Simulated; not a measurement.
# WSe2: C on a Se site

Aim: put C on a Se site into a supercell of WSe2 (P-6m2 host), relax it, and see where its spin, its levels and any extra charge sit.

Program: an electronic-structure code. Level of theory: DFT PBE, scalar-relativistic, plane waves, PAW. These are calculated values, not measurements.

## (1) The starting structure

Symmetry: P-6m2, No. 187, hexagonal system. Conventional cell: a = 3.318 Å, b = 3.318 Å, c = 16.658 Å, α = 90.00°, β = 90.00°, γ = 120.00°. W (site symmetry -6m2) has 6 Se at 2.54 Å in its first shell of neighbours. Se (site symmetry 3m) has 3 W at 2.54 Å in its first shell of neighbours.

Structure file:

```cif
data_structure
_symmetry_space_group_name_H-M 'P-6m2'
_symmetry_Int_Tables_number 187
_cell_length_a 3.3179
_cell_length_b 3.3179
_cell_length_c 16.6581
_cell_angle_alpha 90.000
_cell_angle_beta 90.000
_cell_angle_gamma 120.000
_cell_volume 158.82
loop_
_atom_site_label
_atom_site_type_symbol
_atom_site_symmetry_multiplicity
_atom_site_Wyckoff_symbol
_atom_site_fract_x
_atom_site_fract_y
_atom_site_fract_z
_atom_site_occupancy
W1 W 1 a 0.00000 0.00000 0.00000 1
Se1 Se 2 i 0.66667 0.33333 0.09979 1
```

The runs take a perfect supercell of 48 atoms; the defect goes to fractional position (0.833, 0.108, 0.900).

## (2) The perfect supercell

Contents of input.yaml:

```yaml
crystal:
  lattice:
    - [-6.635875, 11.493672, 1.0e-06]
    - [6.635876, 11.493672, 2.0e-06]
    - [1.658969, 2.873418, -16.658142]
  atoms:
    - { symbol: W, position: [0.5, 0.0, 0.0] }
    - { symbol: W, position: [0.5, 0.25, 0.0] }
    - { symbol: W, position: [0.75, 0.0, 0.0] }
    - { symbol: W, position: [0.0, 0.0, 0.0] }
    - { symbol: W, position: [0.0, 0.25, 0.0] }
    - { symbol: W, position: [0.0, 0.5, 0.0] }
    - { symbol: W, position: [0.0, 0.75, 0.0] }
    - { symbol: W, position: [0.25, 0.0, 0.0] }
    - { symbol: W, position: [0.25, 0.25, 0.0] }
    - { symbol: W, position: [0.25, 0.5, 0.0] }
    - { symbol: W, position: [0.5, 0.5, 0.0] }
    - { symbol: W, position: [0.5, 0.75, 0.0] }
    - { symbol: W, position: [0.75, 0.25, 0.0] }
    - { symbol: W, position: [0.75, 0.5, 0.0] }
    - { symbol: W, position: [0.75, 0.75, 0.0] }
    - { symbol: W, position: [0.25, 0.75, 0.0] }
    - { symbol: Se, position: [0.833333, 0.10828, 0.900214] }
    - { symbol: Se, position: [0.333333, 0.10828, 0.900214] }
    - { symbol: Se, position: [0.333333, 0.35828, 0.900214] }
    - { symbol: Se, position: [0.333333, 0.60828, 0.900214] }
    - { symbol: Se, position: [0.583333, 0.10828, 0.900214] }
    - { symbol: Se, position: [0.583333, 0.35828, 0.900214] }
    - { symbol: Se, position: [0.833333, 0.35828, 0.900214] }
    - { symbol: Se, position: [0.833333, 0.60828, 0.900214] }
    - { symbol: Se, position: [0.833333, 0.85828, 0.900214] }
    - { symbol: Se, position: [0.083333, 0.10828, 0.900214] }
    - { symbol: Se, position: [0.083333, 0.35828, 0.900214] }
    - { symbol: Se, position: [0.083333, 0.60828, 0.900214] }
    - { symbol: Se, position: [0.083333, 0.85828, 0.900214] }
    - { symbol: Se, position: [0.333333, 0.85828, 0.900214] }
    - { symbol: Se, position: [0.583333, 0.60828, 0.900214] }
    - { symbol: Se, position: [0.583333, 0.85828, 0.900214] }
    - { symbol: Se, position: [0.833333, 0.058387, 0.099786] }
    - { symbol: Se, position: [0.333333, 0.058387, 0.099786] }
    - { symbol: Se, position: [0.333333, 0.308387, 0.099786] }
    - { symbol: Se, position: [0.333333, 0.558387, 0.099786] }
    - { symbol: Se, position: [0.583333, 0.058387, 0.099786] }
    - { symbol: Se, position: [0.583333, 0.308387, 0.099786] }
    - { symbol: Se, position: [0.833333, 0.308387, 0.099786] }
    - { symbol: Se, position: [0.833333, 0.558387, 0.099786] }
    - { symbol: Se, position: [0.833333, 0.808387, 0.099786] }
    - { symbol: Se, position: [0.083333, 0.058387, 0.099786] }
    - { symbol: Se, position: [0.083333, 0.308387, 0.099786] }
    - { symbol: Se, position: [0.083333, 0.558387, 0.099786] }
    - { symbol: Se, position: [0.083333, 0.808387, 0.099786] }
    - { symbol: Se, position: [0.333333, 0.808387, 0.099786] }
    - { symbol: Se, position: [0.583333, 0.558387, 0.099786] }
    - { symbol: Se, position: [0.583333, 0.808387, 0.099786] }
basis:
  ecutwfc: 420
  fft_grid_basis: typed
kpoints:
  mp_grid: { grid: [1, 1, 1] }
hamiltonian:
  xc: pbe
  pseudopotentials: { kind: paw }
scf:
  occupations: { method: gaussian, width: 0.05 }
output:
  forces: true
  stress: false
  eigenvalues: true
  bader: false
  write_density: true
  volumetric_format: npy
```

The run is started by

```sh
dft run input.yaml --threads 8 --pin off --max-ram 16384MiB --backend cpu --events-out ev --progress --plain --runs-dir out
```

The program printed (excerpt; [...] marks lines left out):

```text
Warning: RAYON_NUM_THREADS=8 ignored (pool sized by the plan → 8); use --threads N
[...]
Pseudopotentials: kind: paw
Pseudopotential: W, paw, valence charge 14, recommended cutoff 420 eV (normal), W.paw
Pseudopotential: Se, paw, valence charge 16, recommended cutoff 420 eV (normal), Se.paw
Functional definition: PBE
[...]
Crystal: 48 atoms, lattice volume = 2541.052 Å³
Basis set: ecut = 420 eV, 49711 PW (Γ), exchange–correlation on 180×180×240 points (8 copies of the dense FFT grid, shifted against one another)
Bands: 442, of which v1, the nominal top of the filled ones, is band 368 counted from 1 (367 counted from 0)
Symmetry: 32 space group operations
[...]
SCF iter   8: F=-341195.282671 eV  HF=-341195.282671 eV  |F-HF|=2.73e-8  |Δ(HF+E_count)|=   1.90e-7  Δρ=6.40e-7  dr2=1.09e-8  ethr=1.36e-11  ⟨swp⟩=12.0  Hψ=2228  notcnv=0
[...]
SCF converged after 8 iterations
Free energy (F): -341195.282671 eV
[...]
E sigma→0 (E₀):  -341195.282671 eV
Fermi energy:    2.563873 eV
[...]
--- Forces (eV/Å), atoms counted from 1 ---
  atom   1  W      0.00006076    -0.00003508    -0.00000000
  atom   2  W      0.00006076    -0.00003508    -0.00000000
  atom   3  W      0.00006076    -0.00003508    -0.00000000
  atom   4  W      0.00006076    -0.00003508    -0.00000000
  atom   5  W      0.00006076    -0.00003508    -0.00000000
  atom   6  W      0.00006076    -0.00003508    -0.00000000
  atom   7  W      0.00006076    -0.00003508    -0.00000000
  atom   8  W      0.00006076    -0.00003508    -0.00000000
[...]
--- Band table (eV) ---
[...]
```

It took 4.9 s on 8 threads of AMD EPYC 9R45 (Zen 5), shared host; peak memory 3.3 GiB.

[end of part 1 of 4]
